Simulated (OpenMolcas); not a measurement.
# Rh⁴⁺ among point charges: CASSCF and CASPT2 levels and susceptibility, part 2 of 2

How does a field of 4 point charges split the states of Rh⁴⁺, and what χT follows?

OpenMolcas 26.06; ANO-RCC-VDZP, DKH2, active space 5 electrons in 5 orbitals (4d), orbitals: per spin and parity. Surroundings: 4 point charges of -2.5 e arranged as a tetrahedron (Td), 1.97 Å from the ion.

## 7. CASPT2: IPEA 0.25, imaginary shift 0.1 (closed shells correlated: 4s 4p)

Input file a.inp:

```
>>> COPY JOB001 $Project.JobIph
&CASPT2
Multistate=1 1
Frozen=14
IPEA=0.25
Imaginary=0.1
MaxIter=60
WThr=0.0 0.3 0.05
PrWF=0.5
NoMix
>>> COPY JOB002 $Project.JobIph
&CASPT2
Multistate=24 1 2 3 4 5 6 7 8 9 10 11 12 13 14 15 16 17 18 19 20 21 22
23 24
NoMult
Frozen=14
IPEA=0.25
Imaginary=0.1
MaxIter=60
WThr=0.0 0.3 0.05
PrWF=0.5
NoMix
>>> COPY JOB003 $Project.JobIph
&CASPT2
Multistate=75 1 2 3 4 5 6 7 8 9 10 11 12 13 14 15 16 17 18 19 20 21 22
23 24 25 26 27 28 29 30 31 32 33 34 35 36 37 38 39 40 41 42 43 44 45 46
47 48 49 50 51 52 53 54 55 56 57 58 59 60 61 62 63 64 65 66 67 68 69 70
71 72 73 74 75
NoMult
Frozen=14
IPEA=0.25
Imaginary=0.1
MaxIter=60
WThr=0.0 0.3 0.05
PrWF=0.5
NoMix
```

Run with:

```bash
$ OMP_NUM_THREADS=1 MOLCAS_MEM=1689 MOLCAS_PROJECT=a pymolcas a.inp > a.log
```

The program printed:

```text
Orbital specifications:
      -----------------------

      Symmetry species                           1
                                                 a
      Frozen orbitals                           14
      Inactive orbitals                          4
      Active orbitals                            5
      Secondary orbitals                        20
      Deleted orbitals                           0
      Number of basis functions                 43
Type of calculation                        SS-CASPT2
      Fock operator                              state-specific
      IPEA shift                                 0.25
      Real shift                                 0.00
      Imaginary shift                            0.10
      The input orbitals will be transformed to quasi-canonical
Reference energy:       -4787.7225424925
      E2 (Non-variational):      -0.2361407427
      Shift correction:          -0.0000997921
      E2 (Variational):          -0.2362405348
      Total energy:           -4787.9587830273
      Residual norm:              0.0000004644
      Reference weight:           0.95515
      Contributions to the CASPT2 correlation energy
      Active & Virtual Only:         -0.0513115207
      One Inactive Excited:          -0.1202082609
      Two Inactive Excited:          -0.0646209610
::    CASPT2 Root  1     Total energy:  -4787.95878303
Orbital specifications:
      -----------------------

      Symmetry species                           1
                                                 a
      Frozen orbitals                           14
      Inactive orbitals                          4
      Active orbitals                            5
      Secondary orbitals                        20
      Deleted orbitals                           0
      Number of basis functions                 43
Type of calculation                        SS-CASPT2
      Fock operator                              state-specific
      IPEA shift                                 0.25
      Real shift                                 0.00
      Imaginary shift                            0.10
      The input orbitals will be transformed to quasi-canonical
Reference energy:       -4787.5920854067
      E2 (Non-variational):      -0.2453527591
      Shift correction:          -0.0001114616
      E2 (Variational):          -0.2454642207
      Total energy:           -4787.8375496274
      Residual norm:              0.0000001383
      Reference weight:           0.95298
      Contributions to the CASPT2 correlation energy
      Active & Virtual Only:         -0.0541369953
      One Inactive Excited:          -0.1248571057
      Two Inactive Excited:          -0.0663586582
Reference energy:       -4787.5920854067
      E2 (Non-variational):      -0.2453907334
      Shift correction:          -0.0001115706
      E2 (Variational):          -0.2455023039
      Total energy:           -4787.8375877106
      Residual norm:              0.0000001367
      Reference weight:           0.95296
      Contributions to the CASPT2 correlation energy
      Active & Virtual Only:         -0.0541472661
      One Inactive Excited:          -0.1248860588
      Two Inactive Excited:          -0.0663574084
::    CASPT2 Root  1     Total energy:  -4787.83754963
::    CASPT2 Root  2     Total energy:  -4787.83758771
::    CASPT2 Root  3     Total energy:  -4787.83721700
::    CASPT2 Root  4     Total energy:  -4787.83271387
::    CASPT2 Root  5     Total energy:  -4787.83272279
::    CASPT2 Root  6     Total energy:  -4787.83280074
::    CASPT2 Root  7     Total energy:  -4787.83100750
::    CASPT2 Root  8     Total energy:  -4787.83129701
::    CASPT2 Root  9     Total energy:  -4787.83136554
::    CASPT2 Root 10     Total energy:  -4787.80950001
::    CASPT2 Root 11     Total energy:  -4787.80952312
::    CASPT2 Root 12     Total energy:  -4787.80958991
::    CASPT2 Root 13     Total energy:  -4787.80615161
::    CASPT2 Root 14     Total energy:  -4787.80513983
::    CASPT2 Root 15     Total energy:  -4787.80602524
::    CASPT2 Root 16     Total energy:  -4787.80745006
::    CASPT2 Root 17     Total energy:  -4787.80745721
::    CASPT2 Root 18     Total energy:  -4787.75381121
::    CASPT2 Root 19     Total energy:  -4787.75135951
::    CASPT2 Root 20     Total energy:  -4787.75079620
::    CASPT2 Root 21     Total energy:  -4787.75141183
::    CASPT2 Root 22     Total energy:  -4787.74767016
::    CASPT2 Root 23     Total energy:  -4787.74766032
::    CASPT2 Root 24     Total energy:  -4787.74776081
Orbital specifications:
      -----------------------

      Symmetry species                           1
                                                 a
      Frozen orbitals                           14
      Inactive orbitals                          4
      Active orbitals                            5
      Secondary orbitals                        20
      Deleted orbitals                           0
      Number of basis functions                 43
Type of calculation                        SS-CASPT2
      Fock operator                              state-specific
      IPEA shift                                 0.25
      Real shift                                 0.00
      Imaginary shift                            0.10
      The input orbitals will be transformed to quasi-canonical
Reference energy:       -4787.5355231362
      E2 (Non-variational):      -0.2445201213
      Shift correction:          -0.0001070045
      E2 (Variational):          -0.2446271258
      Total energy:           -4787.7801502620
      Residual norm:              0.0000000471
      Reference weight:           0.95359
      Contributions to the CASPT2 correlation energy
      Active & Virtual Only:         -0.0502271005
      One Inactive Excited:          -0.1321684817
      Two Inactive Excited:          -0.0621245390
Reference energy:       -4787.5355231362
      E2 (Non-variational):      -0.2446788777
      Shift correction:          -0.0001072638
      E2 (Variational):          -0.2447861415
      Total energy:           -4787.7803092778
      Residual norm:              0.0000000476
      Reference weight:           0.95353
      Contributions to the CASPT2 correlation energy
      Active & Virtual Only:         -0.0502666273
      One Inactive Excited:          -0.1322638701
      Two Inactive Excited:          -0.0621483804
::    CASPT2 Root  1     Total energy:  -4787.78015026
::    CASPT2 Root  2     Total energy:  -4787.78030928
::    CASPT2 Root  3     Total energy:  -4787.78014329
::    CASPT2 Root  4     Total energy:  -4787.77731846
::    CASPT2 Root  5     Total energy:  -4787.77663878
::    CASPT2 Root  6     Total energy:  -4787.77657998
::    CASPT2 Root  7     Total energy:  -4787.77617548
::    CASPT2 Root  8     Total energy:  -4787.77412398
::    CASPT2 Root  9     Total energy:  -4787.77423541
::    CASPT2 Root 10     Total energy:  -4787.77422409
::    CASPT2 Root 11     Total energy:  -4787.77257934
::    CASPT2 Root 12     Total energy:  -4787.77271830
::    CASPT2 Root 13     Total energy:  -4787.77178265
::    CASPT2 Root 14     Total energy:  -4787.76517938
::    CASPT2 Root 15     Total energy:  -4787.76513902
::    CASPT2 Root 16     Total energy:  -4787.76546355
::    CASPT2 Root 17     Total energy:  -4787.75961913
::    CASPT2 Root 18     Total energy:  -4787.75966852
::    CASPT2 Root 19     Total energy:  -4787.75212381
::    CASPT2 Root 20     Total energy:  -4787.75219232
::    CASPT2 Root 21     Total energy:  -4787.75212654
::    CASPT2 Root 22     Total energy:  -4787.74660460
::    CASPT2 Root 23     Total energy:  -4787.74653974
::    CASPT2 Root 24     Total energy:  -4787.74661560
::    CASPT2 Root 25     Total energy:  -4787.74631293
::    CASPT2 Root 26     Total energy:  -4787.73651975
::    CASPT2 Root 27     Total energy:  -4787.73646144
::    CASPT2 Root 28     Total energy:  -4787.73648589
::    CASPT2 Root 29     Total energy:  -4787.73578444
::    CASPT2 Root 30     Total energy:  -4787.73557817
```

This run: 8.2 s of run time, 1 thread of Intel Xeon Platinum 8488C (Sapphire Rapids), shared host.

SS-CASPT2: lowest energy less the reference's lowest, -0.2362 hartree; reference weights 0.944 to 0.955.

States without spin-orbit coupling:

```csv
state,degeneracy,E (cm-1),free-ion L (%)
6A1,1,0,S (100)
4T1,3,26629,G (82)
4T2,3,27662,G (98)
4E,2,27972,G (100)
4A1,1,28043,G (100)
4T2,3,32756,D (96)
4E,2,33213,D (100)
4T1,3,33582,P (82)
2T2,3,39194,I (77)
2A2,1,39827,I (87)
2T1,3,40014,I (90)
2T2,3,40513,I (93)
2E,2,40852,I (97)
2A1,1,41042,I (100)
2T2,3,42473,D (56)
2E,2,43706,D (83)
4A2,1,44986,F (100)
2T1,3,45351,F (80)
4T1,3,45562,F (99)
4T2,3,46328,F (96)
2A2,1,46568,F (87)
2T2,3,46593,F (38)
2T1,3,48788,H (79)
2E,2,48965,G (53)
```

With spin-orbit coupling:

| E (cm-1) | Degeneracy | Label | 2S+1 | g |
| --- | --- | --- | --- | --- |
| 0 | 6 |  | 6 |  |
| 26130 | 4 | Γ8 | 4 |  |
| 26460 | 2 | Γ7 | 4 | 2.43 2.43 2.43 |
| 26500 | 2 | Γ6 | 4 | 2.30 2.30 2.30 |
| 26540 | 4 | Γ8 | 4 |  |
| 27500 | 2 | Γ6 | 4 | 2.06 2.06 2.06 |
| 27540 | 4 | Γ8 | 4 |  |
| 27550 | 2 | Γ7 | 4 | 0.61 0.61 0.61 |
| 27640 | 4 | Γ8 | 4 |  |
| 27970 | 2 | Γ7 | 4 | 0.33 0.33 0.33 |
| 27990 | 4 | Γ8 | 4 |  |
| 28030 | 2 | Γ6 | 4 | 2.92 2.92 2.92 |
| 28150 | 4 | Γ8 | 4 |  |
| 30940 | 2 | Γ7 | 4 | 1.74 1.74 1.74 |
| 31080 | 4 | Γ8 | 4 |  |
| 31440 | 4 | Γ8 | 4 |  |
| 32210 | 2 | Γ7 | 4 | 3.64 3.64 3.64 |
| 32400 | 2 | Γ6 | 4 | 1.08 1.08 1.08 |
| 32950 | 4 | Γ8 | 4 |  |
| 33350 | 2 | Γ6 | 4 | 3.23 3.23 3.23 |
| 34610 | 2 | Γ6 | 4 | 1.51 1.51 1.51 |
| 35160 | 4 | Γ8 | 4 |  |
| 35290 | 2 | Γ7 | 4 | 2.46 2.46 2.46 |
| 35380 | 4 | Γ8 | 4 |  |

Powder χT (cm³ K/mol): 4.36 at 2 K, 4.36 at 5 K, 4.36 at 10 K, 4.36 at 20 K, 4.36 at 50 K, 4.36 at 100 K, 4.36 at 150 K, 4.36 at 200 K, 4.36 at 250 K, 4.36 at 300 K.

A ligand-field fit to the states below 45000 cm-1 gives 10Dq = -2630 cm-1, B = 789 cm-1 and C = 3844 cm-1 (C/B = 4.87), with a deviation of 690 cm-1.

## 8. The methods side by side

A. CASSCF
B. SS-CASPT2, IPEA 0.25, imaginary shift 0.1 (closed shells correlated: 4s 4p)

```csv
method,ground state,first gap with spin-orbit (cm-1),χT at 300 K
A,6A1,28245.9,4.37
B,6A1,26130.8,4.36
```

## 9. Results

This closing draws on all 2 parts.

| quantity | value |
| --- | --- |
| method | SS-CASPT2, IPEA 0.25, imaginary shift 0.1 (closed shells correlated: 4s 4p) |
| spin-free ground state | 6A1, 1-fold in its orbital part |
| lowest level | 6-fold |
| next level | 26130.8 cm⁻¹ |
| χT at 300 K | 4.36 cm³ K/mol |
| effective moment at 300 K | 5.91 μB |

Cost by method:

```csv
method,time of its own steps,time with the reference
A. CASSCF,28 s,28 s
"B. SS-CASPT2, IPEA 0.25, imaginary shift 0.1, +4s 4p",8.2 s,36 s
```

Times are of one thread on a shared host.

In words: The spin-free ground state (6A1) comes to 100 % from free-ion S terms and keeps the highest spin of the shell. χT at 300 K is 4.36, against 4.39 cm³ K/mol for the spin alone, as a half-filled shell (L = 0) has no orbital moment. An active space of the d shell alone favours high spin; real ions in strong fields can be low spin. A ligand-field fit to the states below 45000 cm-1 gives 10Dq = -2630 cm-1, B = 789 cm-1 and C = 3844 cm-1 (C/B = 4.87), with a deviation of 690 cm-1. CASPT2 does not keep the components of a term degenerate, and the means are used. The field of point charges can differ much from that of real complexes. Point charges carry no covalency, so the field is a model and not that of real ligands.
